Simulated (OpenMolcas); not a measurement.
# Cm³⁺ among point charges: CASSCF levels and susceptibility

How does a field of 8 point charges split the states of Cm³⁺, and what χT follows?

The numbers are computed with OpenMolcas 26.06 (state-averaged CASSCF, spin-orbit coupling by RASSI with atomic mean-field integrals), except any that are marked as measured or tabulated.

## 1. The system

```
Species                           : Cm³⁺ (curium, Z = 96, 93 electrons)
Basis                             : ANO-RCC-VTZP [9s8p6d4f2g1h], 120 functions
Scalar Hamiltonian                : DKH2, point nucleus
Inactive shells                   : 1s 2s 2p 3s 3p 3d 4s 4p 4d 4f 5s 5p 5d 6s 6p
Active space                      : 7 electrons in 7 orbitals (5f)
Some configurations of this space : 5f7
Orbitals                          : optimised for the highest spin of each parity, averaged over all roots
```

Outer shells as boxes (Hund's rule):

5f7
```
5f [↑ ][↑ ][↑ ][↑ ][↑ ][↑ ][↑ ]
```

The ion sits among 8 point charges of -2 e arranged as a square antiprism (D4d), 3.02 Å from the ion, with a polar angle of 50.4° against the regular 57.3°.

The work runs as a chain of OpenMolcas steps in one folder; each step below is one input file. Labels, J, g values, rates, χT and fits are worked out afterwards by a script from the matrices that RASSI stores.

## 2. Basis and integrals

a.inp

```
&GATEWAY
Coord
1

Cm 0.0 0.0 0.0
Basis=ANO-RCC-VTZP
Group=NoSym
NoMove
AngMom=0.0 0.0 0.0
AMFI
XField
8 Angstrom 0
2.150566 0.890794 1.924046 -2.000000
-0.890794 2.150566 1.924046 -2.000000
-2.150566 -0.890794 1.924046 -2.000000
0.890794 -2.150566 1.924046 -2.000000
2.150566 -0.890794 -1.924046 -2.000000
0.890794 2.150566 -1.924046 -2.000000
-2.150566 0.890794 -1.924046 -2.000000
-0.890794 -2.150566 -1.924046 -2.000000
&SEWARD
```

Started as:

```
$ OMP_NUM_THREADS=1 MOLCAS_MEM=2252 MOLCAS_PROJECT=a pymolcas a.inp > a.log
```

The log of the run:

```text
Basis set label: CM.ANO-RCC...9S8P6D4F2G1H.

      Electronic valence basis set:
      ------------------
      Associated Effective Charge  96.000000 au
      Associated Actual Charge     96.000000 au
      Nuclear Model: Point charge

      Shell  nPrim  nBasis  Cartesian Spherical Contaminant
         s      26       9        X
         p      23       8        X
         d      17       6                 X
         f      13       4                 X
         g       5       2                 X
         h       3       1                 X
                  Relativistic Douglas-Kroll-Hess integrals:
                    - DKH order of Hamiltonian: 2
                    - DKH order of Properties : 0
                  Atomic mean-field integrals
```

## 3. CASSCF: octets, 1 root

a.inp

```
&RASSCF
FileOrb=start.orb
Symmetry=1
Spin=8
nActEl=7 0 0
Inactive=43
Ras2=7
CIRoot=1 1 1
SDav=1
CIMx=300
Iter=120 100
PrWF=0.3
OrbListing=Nothing
MaxOrb=0
>>> COPY $Project.JobIph JOB001
```

start.orb holds the contracted functions of the basis, ordered by shell, or the orbitals of the step before.

The log of the run:

```text
Wave function specifications:
      -----------------------------

      Number of closed shell electrons          86
      Number of electrons in active shells       7
      Max number of holes in RAS1 space          0
      Max nr of electrons in RAS3 space          0
      Number of inactive orbitals               43
      Number of active orbitals                  7
      Number of secondary orbitals              70
      Spin quantum number                      3.5
      State symmetry                             1
Orbital specifications:
      -----------------------

      Symmetry species                           1
                                                 a
      Frozen orbitals                            0
      Inactive orbitals                         43
      Active orbitals                            7
      RAS1 orbitals                              0
      RAS2 orbitals                              7
      RAS3 orbitals                              0
      Secondary orbitals                        70
      Deleted orbitals                           0
      Number of basis functions                120
      Number of CSFs                             1
      Number of root(s) required                 1
      Iter CI   SX   CI       RASSCF       Energy    max ROT     max BLB   max BLB  Level Ln srch  Step   QN
          iter iter root      energy       change     param      element    value   shift minimum  type update
 Nr of preliminary CI iterations:   1
      Total energies have been shifted. Add               -31000.00 au
        1   1   13    1  -198.26574212    0.00E+00   4.51E-02   40  51 1  2.56E-01*  0.14   0.00    SX    NO
        2   1   13    1  -198.29479518   -2.91E-02*  2.73E-02   40  53 1 -7.90E-02*  0.28   0.00    SX    NO
        3   1   13    1  -198.30014739   -5.35E-03*  1.71E-02   40  53 1  4.96E-02*  0.19   0.00    SX    NO
        4   1   13    1  -198.30221904   -2.07E-03*  1.36E-02   40  53 1 -3.81E-02*  0.26   0.00    SX    NO
        5   1   13    1  -198.30350151   -1.28E-03*  5.54E-03   40  53 1  2.80E-02*  0.21   0.58    LS   YES
        6   1   10    1  -198.30496264   -1.46E-03*  3.27E-04   43  56 1  1.18E-03*  0.23   1.03    QN   YES
        7   1    9    1  -198.30496570   -3.07E-06*  2.43E-04   43  56 1  2.78E-04*  0.23   1.18    QN   YES
        8   1    7    1  -198.30496598   -2.78E-07* -1.46E-04   37  70 1  5.83E-05   0.23   1.32    QN   YES
        9   1    6    1  -198.30496602   -4.53E-08* -5.00E-05   43  56 1 -4.41E-05   0.23   1.25    QN   YES
       10   1    5    1  -198.30496603   -5.70E-09  -9.16E-06   43  56 1 -1.74E-05   0.23   1.27    QN   YES
      Convergence after 10 iterations
       11   1    5    1  -198.30496603   -5.09E-10  -9.16E-06   43  56 1 -1.77E-06   0.23   1.27    QN   YES
      Natural orbitals and occupation numbers for root  1
      sym 1:   1.000000   1.000000   1.000000   1.000000   1.000000   1.000000   1.000000
::    RASSCF root number  1 Total energy: -31198.30496603
```

## 4. Reference wave functions, sextets, 48 roots

a.inp

```
&RASSCF
FileOrb=start.orb
Symmetry=1
Spin=6
nActEl=7 0 0
Inactive=43
Ras2=7
CIRoot=48 48 1
SDav=48
CIMx=300
Iter=120 100
PrWF=0.3
OrbListing=Nothing
MaxOrb=0
CIOnly
>>> COPY $Project.JobIph JOB002
```

The log of the run:

```text
Wave function specifications:
      -----------------------------

      Number of closed shell electrons          86
      Number of electrons in active shells       7
      Max number of holes in RAS1 space          0
      Max nr of electrons in RAS3 space          0
      Number of inactive orbitals               43
      Number of active orbitals                  7
      Number of secondary orbitals              70
      Spin quantum number                      2.5
      State symmetry                             1
Orbital specifications:
      -----------------------

      Symmetry species                           1
                                                 a
      Frozen orbitals                            0
      Inactive orbitals                         43
      Active orbitals                            7
      RAS1 orbitals                              0
      RAS2 orbitals                              7
      RAS3 orbitals                              0
      Secondary orbitals                        70
      Deleted orbitals                           0
      Number of basis functions                120
      Number of CSFs                            48
      Number of root(s) required                48
      Iter CI   SX   CI       RASSCF       Energy    max ROT     max BLB   max BLB  Level Ln srch  Step   QN
          iter iter root      energy       change     param      element    value   shift minimum  type update
 Nr of preliminary CI iterations:   1
        1   1    0    0-31198.10645103    0.00E+00   0.00E+00   50  84 1 -1.44E-02*  0.00   0.00    SX    NO
      Natural orbitals and occupation numbers for root  1
      sym 1:   1.000000   1.000000   1.000000   1.000000   1.000000   1.000000   1.000000
      Natural orbitals and occupation numbers for root  2
      sym 1:   1.049370   0.984021   0.993808   0.964447   0.968470   0.992375   1.047509
      Natural orbitals and occupation numbers for root  3
      sym 1:   1.047509   0.984021   0.968470   0.964447   0.993808   0.992375   1.049370
::    RASSCF root number  1 Total energy: -31198.16408945
::    RASSCF root number  2 Total energy: -31198.16357474
::    RASSCF root number  3 Total energy: -31198.16357474
::    RASSCF root number  4 Total energy: -31198.15724856
::    RASSCF root number  5 Total energy: -31198.15724856
::    RASSCF root number  6 Total energy: -31198.15673235
::    RASSCF root number  7 Total energy: -31198.15673235
::    RASSCF root number  8 Total energy: -31198.15612713
::    RASSCF root number  9 Total energy: -31198.15612373
::    RASSCF root number 10 Total energy: -31198.15580495
::    RASSCF root number 11 Total energy: -31198.15580495
::    RASSCF root number 12 Total energy: -31198.15569202
::    RASSCF root number 13 Total energy: -31198.15569202
::    RASSCF root number 14 Total energy: -31198.15567517
::    RASSCF root number 15 Total energy: -31198.15567218
::    RASSCF root number 16 Total energy: -31198.15567218
::    RASSCF root number 17 Total energy: -31198.13995757
::    RASSCF root number 18 Total energy: -31198.13897829
::    RASSCF root number 19 Total energy: -31198.13897829
::    RASSCF root number 20 Total energy: -31198.13749158
::    RASSCF root number 21 Total energy: -31198.13749158
::    RASSCF root number 22 Total energy: -31198.08681533
::    RASSCF root number 23 Total energy: -31198.08681533
::    RASSCF root number 24 Total energy: -31198.08652580
::    RASSCF root number 25 Total energy: -31198.08652580
::    RASSCF root number 26 Total energy: -31198.08480030
::    RASSCF root number 27 Total energy: -31198.08480030
::    RASSCF root number 28 Total energy: -31198.08298880
::    RASSCF root number 29 Total energy: -31198.08298484
::    RASSCF root number 30 Total energy: -31198.08287613
```

CIOnly: the orbitals of an earlier block are kept, and only the CI is solved.

## 5. Reference wave functions, quartets, 162 roots

a.inp

```
&RASSCF
FileOrb=start.orb
Symmetry=1
Spin=4
nActEl=7 0 0
Inactive=43
Ras2=7
CIRoot=162 162 1
SDav=392
CIMx=300
Iter=120 100
PrWF=0.3
OrbListing=Nothing
MaxOrb=0
CIOnly
>>> COPY $Project.JobIph JOB003
```

Started as:

```
$ OMP_NUM_THREADS=1 MOLCAS_MEM=2252 MOLCAS_PROJECT=a pymolcas a.inp > a.log
```

The log of the run:

```text
Wave function specifications:
      -----------------------------

      Number of closed shell electrons          86
      Number of electrons in active shells       7
      Max number of holes in RAS1 space          0
      Max nr of electrons in RAS3 space          0
      Number of inactive orbitals               43
      Number of active orbitals                  7
      Number of secondary orbitals              70
      Spin quantum number                      1.5
      State symmetry                             1
Orbital specifications:
      -----------------------

      Symmetry species                           1
                                                 a
      Frozen orbitals                            0
      Inactive orbitals                         43
      Active orbitals                            7
      RAS1 orbitals                              0
      RAS2 orbitals                              7
      RAS3 orbitals                              0
      Secondary orbitals                        70
      Deleted orbitals                           0
      Number of basis functions                120
      Number of CSFs                           392
      Number of root(s) required               162
      Iter CI   SX   CI       RASSCF       Energy    max ROT     max BLB   max BLB  Level Ln srch  Step   QN
          iter iter root      energy       change     param      element    value   shift minimum  type update
 Nr of preliminary CI iterations:   1
        1   1    0    0-31198.04231895    0.00E+00   0.00E+00   44  78 1 -2.19E-02*  0.00   0.00    SX    NO
      Natural orbitals and occupation numbers for root  1
      sym 1:   1.011181   1.008080   0.988819   0.983840   0.988819   1.008080   1.011181
      Natural orbitals and occupation numbers for root  2
      sym 1:   1.011181   1.008080   0.988819   0.983840   0.988819   1.008080   1.011181
      Natural orbitals and occupation numbers for root  3
      sym 1:   1.027258   0.989204   0.996956   0.973180   0.996956   0.989204   1.027243
::    RASSCF root number  1 Total energy: -31198.07584743
::    RASSCF root number  2 Total energy: -31198.07584743
::    RASSCF root number  3 Total energy: -31198.07582163
::    RASSCF root number  4 Total energy: -31198.07582163
::    RASSCF root number  5 Total energy: -31198.07580333
::    RASSCF root number  6 Total energy: -31198.07580333
::    RASSCF root number  7 Total energy: -31198.07572403
::    RASSCF root number  8 Total energy: -31198.07572403
::    RASSCF root number  9 Total energy: -31198.07568334
::    RASSCF root number 10 Total energy: -31198.07568334
::    RASSCF root number 11 Total energy: -31198.07556147
::    RASSCF root number 12 Total energy: -31198.07556147
::    RASSCF root number 13 Total energy: -31198.07535530
::    RASSCF root number 14 Total energy: -31198.07535420
::    RASSCF root number 15 Total energy: -31198.07513653
::    RASSCF root number 16 Total energy: -31198.07513653
::    RASSCF root number 17 Total energy: -31198.07494504
::    RASSCF root number 18 Total energy: -31198.07494504
::    RASSCF root number 19 Total energy: -31198.07481452
::    RASSCF root number 20 Total energy: -31198.07481452
::    RASSCF root number 21 Total energy: -31198.07476835
::    RASSCF root number 22 Total energy: -31198.07415296
::    RASSCF root number 23 Total energy: -31198.07415296
::    RASSCF root number 24 Total energy: -31198.07394174
::    RASSCF root number 25 Total energy: -31198.07394174
::    RASSCF root number 26 Total energy: -31198.07384327
::    RASSCF root number 27 Total energy: -31198.06550952
::    RASSCF root number 28 Total energy: -31198.06550952
::    RASSCF root number 29 Total energy: -31198.06498647
::    RASSCF root number 30 Total energy: -31198.06498214
```

CIOnly: the orbitals of an earlier block are kept, and only the CI is solved.

(Continued in part 2 of 2.)

Cost: the OpenMolcas run behind this needed 61 s of wall time on one thread of Intel Xeon Platinum 8488C (Sapphire Rapids). The host was shared with other jobs.
